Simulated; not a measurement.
# MgO: relaxing cell and atoms, part 2 of 2

Aim: for MgO, 3 runs in a chain (relaxing cell and atoms).

DFT LDA, scalar-relativistic, plane waves, PAW. The steps go on from the part before.

### Step 3. Relaxing cell and atoms

It takes the final geometry of step 2: the cell is strained.

input.yaml reads:

```yaml
crystal:
  lattice:
    - [4.1300773136, 0.0, 0.0]
    - [0.0, 4.1300773136, 0.0]
    - [0.0, 0.0, 4.1766602601]
  atoms:
    - { symbol: Mg, position: [0.0, 0.0, 0.0] }
    - { symbol: Mg, position: [0.0, 0.5, 0.5] }
    - { symbol: Mg, position: [0.5, 0.0, 0.5] }
    - { symbol: Mg, position: [0.5, 0.5, 0.0] }
    - { symbol: O, position: [0.5, 0.0, 0.0] }
    - { symbol: O, position: [0.5, 0.5, 0.5] }
    - { symbol: O, position: [0.0, 0.0, 0.5] }
    - { symbol: O, position: [0.0, 0.5, 0.0] }
scf:
  occupations: { method: methfessel_paxton, width: 0.1 }
output:
  forces: true
  stress: true
  eigenvalues: true
kpoints:
  mp_grid: { grid: [8, 8, 8] }
hamiltonian:
  xc: lda
relax:
  f_tol: 0.01
  adjacent_minimum: "off"
  cell: { stress_tol: 0.05, fix: [a, b, angles] }
```

Launch:

```console
$ dft run input.yaml --threads 4 --pin off --max-ram 14336MiB --backend cpu --events-out ev --progress --plain --runs-dir out
```

Log (excerpt; [...] marks lines left out):

```text
Warning: RAYON_NUM_THREADS=4 ignored (pool sized by the plan → 4); use --threads N
[...]
Pseudopotentials: kind: paw
Pseudopotential: Mg, paw, valence charge 10, recommended cutoff 420 eV (normal), Mg.paw
Pseudopotential: O, paw, valence charge 6, recommended cutoff 420 eV (normal), O.paw
Functional definition: SPW92
[...]
Crystal: 8 atoms, lattice volume = 71.244 Å³
Basis set: ecut = 420 eV, 1357 PW (Γ)
Bands: 40, of which v1, the nominal top of the filled ones, is band 32 counted from 1 (31 counted from 0)
Symmetry: 64 space group operations
Space group: I4/mmm (ITA 139), of the structure as read, at distance tolerance 4.1e-5 Å
k-points: 75 of 512
[...]
SCF iter   1: F=—  HF=-9840.326751 eV  |F-HF|=—  |Δ(HF+E_count)|=         —  Δρ=1.82e-2  dr2=1.85e-1  ethr=1.77e-3  ⟨swp⟩=6.2  Hψ=12478  notcnv=0  defer=1
[...]
  atom   8  O      0.00000000     0.00000000     0.00000000
[...]
--- Stress (GPa, compression-positive) ---
        2.659656       0.000000       0.000000
       -0.000000       2.659656      -0.000000
        0.000000       0.000000      -0.016776
  P = ⅓ Tr σ = 1.7675 GPa (17.675 kbar)
--- Band table (eV; the first three rows and the last of 75) ---
[...]
--- Relaxed structure (1 steps of the walk, 1 accepted, 1 SCFs on fresh bases) ---
  F+E_penalty+E_count = -9840.25420774 eV   max|allowed force component| = 1.970e-29 eV/Å   (the final SCF, on the basis selected at the relaxed cell)
  cell:  # Å, volume = 71.2435 Å³
    - [4.1300773136, 0.0, 0.0]
    - [0.0, 4.1300773136, 0.0]
    - [0.0, 0.0, 4.1766602601]
  atoms:
    - { symbol: Mg, position: [0.0, 0.0, 0.0] }
    - { symbol: Mg, position: [0.0, 0.5, 0.5] }
    - { symbol: Mg, position: [0.5, 0.0, 0.5] }
    - { symbol: Mg, position: [0.5, 0.5, 0.0] }
    - { symbol: O, position: [0.5, 0.0, 0.0] }
    - { symbol: O, position: [0.5, 0.5, 0.5] }
    - { symbol: O, position: [0.0, 0.0, 0.5] }
    - { symbol: O, position: [0.0, 0.5, 0.0] }
```

Wall time 3.8 s (4 threads of Intel Xeon Platinum 8488C (Sapphire Rapids), shared host); peak memory 0.5 GiB.

Step by step:

```
step  E - E(step 1) (eV/cell)  largest force component (eV/Å)  pressure (GPa)  volume (Å³)
   1                   0.0000                          0.0000            1.77        71.24
   2                   0.0000                          0.0000            1.77        71.24
```

Step 1 is the start. Step 2 repeats the geometry before it on a plane-wave basis chosen anew for that cell, so its energy need not be comparable with the rows above.

|  | before | after | change |
| --- | --- | --- | --- |
| a (Å) | 4.130 | 4.130 | 0.0 % |
| b (Å) | 4.130 | 4.130 | 0.0 % |
| c (Å) | 4.177 | 4.177 | 0.0 % |
| volume (Å³/atom) | 8.91 | 8.91 | 0.0 % |
| shortest distance (Å) | 2.065 | 2.065 | 0.0 % |
| space group (0.01 Å) | I4/mmm | I4/mmm | same |

Forces and stress were held to the start's 64 operations: a distortion of lower symmetry was not tested.

### Step 4. Relaxing cell and atoms

It takes the final geometry of step 2: the cell is strained.

input.yaml, as its differences from that of step 3:

```diff
@@ -2,5 +2,5 @@
   lattice:
-    - [4.1300773136, 0.0, 0.0]
-    - [0.0, 4.1300773136, 0.0]
-    - [0.0, 0.0, 4.1766602601]
+    - [4.1758284218, 0.0, 0.0]
+    - [0.0, 4.1758284218, 0.0]
+    - [0.0, 0.0, 4.1492095952]
   atoms:
```

Launch:

```console
$ dft run input.yaml --threads 4 --pin off --max-ram 14336MiB --backend cpu --events-out ev --progress --plain --runs-dir out
```

Log (excerpt; [...] marks lines left out):

```text
Warning: RAYON_NUM_THREADS=4 ignored (pool sized by the plan → 4); use --threads N
[...]
[... 4 set-up lines as earlier in the session ...]
[...]
Crystal: 8 atoms, lattice volume = 72.352 Å³
Basis set: ecut = 420 eV, 1365 PW (Γ)
Bands: 40, of which v1, the nominal top of the filled ones, is band 32 counted from 1 (31 counted from 0)
[... 1 set-up line as earlier in the session ...]
Space group: I4/mmm (ITA 139), of the structure as read, at distance tolerance 4.2e-5 Å
k-points: 75 of 512
[...]
SCF iter   1: F=—  HF=-9840.331104 eV  |F-HF|=—  |Δ(HF+E_count)|=         —  Δρ=1.79e-2  dr2=1.83e-1  ethr=1.77e-3  ⟨swp⟩=6.1  Hψ=12537  notcnv=0
[...]
--- Stress (GPa, compression-positive) ---
       -1.430594      -0.000000       0.000000
       -0.000000      -1.430594       0.000000
       -0.000000      -0.000000       0.011491
  P = ⅓ Tr σ = -0.9499 GPa (-9.499 kbar)
--- Band table (eV; the first three rows and the last of 75) ---
[...]
--- Relaxed structure (1 steps of the walk, 1 accepted, 1 SCFs on fresh bases) ---
  F+E_penalty+E_count = -9840.25984592 eV   max|allowed force component| = 3.089e-29 eV/Å   (the final SCF, on the basis selected at the relaxed cell)
  cell:  # Å, volume = 72.3520 Å³
    - [4.1758284218, 0.0, 0.0]
    - [0.0, 4.1758284218, 0.0]
    - [0.0, 0.0, 4.1492095952]
  atoms:
    - { symbol: Mg, position: [0.0, 0.0, 0.0] }
    - { symbol: Mg, position: [0.0, 0.5, 0.49999999999999994] }
    - { symbol: Mg, position: [0.5, 0.0, 0.49999999999999994] }
    - { symbol: Mg, position: [0.5, 0.5, 0.0] }
    - { symbol: O, position: [0.5, 0.0, 0.0] }
    - { symbol: O, position: [0.5, 0.5, 0.49999999999999994] }
    - { symbol: O, position: [0.0, 0.0, 0.49999999999999994] }
    - { symbol: O, position: [0.0, 0.5, 0.0] }
```

Wall time 4 s (4 threads of Intel Xeon Platinum 8488C (Sapphire Rapids), shared host); peak memory 0.51 GiB.

Step by step:

```csv
step,energy from step 1 (eV/cell),largest force component (eV/Å),pressure (GPa),volume (Å³)
1,0.0000,0.0000,-0.95,72.35
2,0.0000,0.0000,-0.95,72.35
```

Step 1 is the start. Step 2 repeats the geometry before it on a plane-wave basis chosen anew for that cell, so its energy need not be comparable with the rows above.

|  | before | after | change |
| --- | --- | --- | --- |
| a (Å) | 4.176 | 4.176 | 0.0 % |
| b (Å) | 4.176 | 4.176 | 0.0 % |
| c (Å) | 4.149 | 4.149 | 0.0 % |
| volume (Å³/atom) | 9.04 | 9.04 | 0.0 % |
| shortest distance (Å) | 2.075 | 2.075 | 0.0 % |
| space group (0.01 Å) | I4/mmm | I4/mmm | same |

The run keeps the 64 symmetry operations of the start, so it could not have lowered the symmetry.

### Step 5. The runs side by side

This closing draws on all 2 parts.

```
step  volume (Å³/atom)  pressure (GPa)  energy above the lowest (meV/atom)  gap on the mesh (eV)   time
   2              8.99             0.0                                 0.0                  5.03  7.5 s
   3              8.91             1.8                                 1.0                  5.12  3.8 s
   4              9.04            -0.9                                 0.3                  4.97    4 s
```

```
            quantity                                                                      value
relaxed cell, step 2  a = 4.159 Å, b = 4.159 Å, c = 4.159 Å, α = 90.00°, β = 90.00°, γ = 90.00°
```

What this shows: Against the measured lattice constant a of MgO, 4.2127 Å (powder; “Positive-electrode properties and crystal structures of Mg-rich transition metal oxides for magnesium rechargeable batteries”, 2022, pmc:9613765), the calculated 4.159 Å is off by -1.3 %. 4 values of this kind are on record (4.2118 to 4.21322 Å); this one was drawn at random among those near their median, those with a stated uncertainty first. That is the cell relaxed with LDA, without thermal expansion or zero-point motion.

The gaps are Kohn-Sham values of a semilocal functional, not quasiparticle or optical gaps. Such gaps usually fall short of the measured ones.
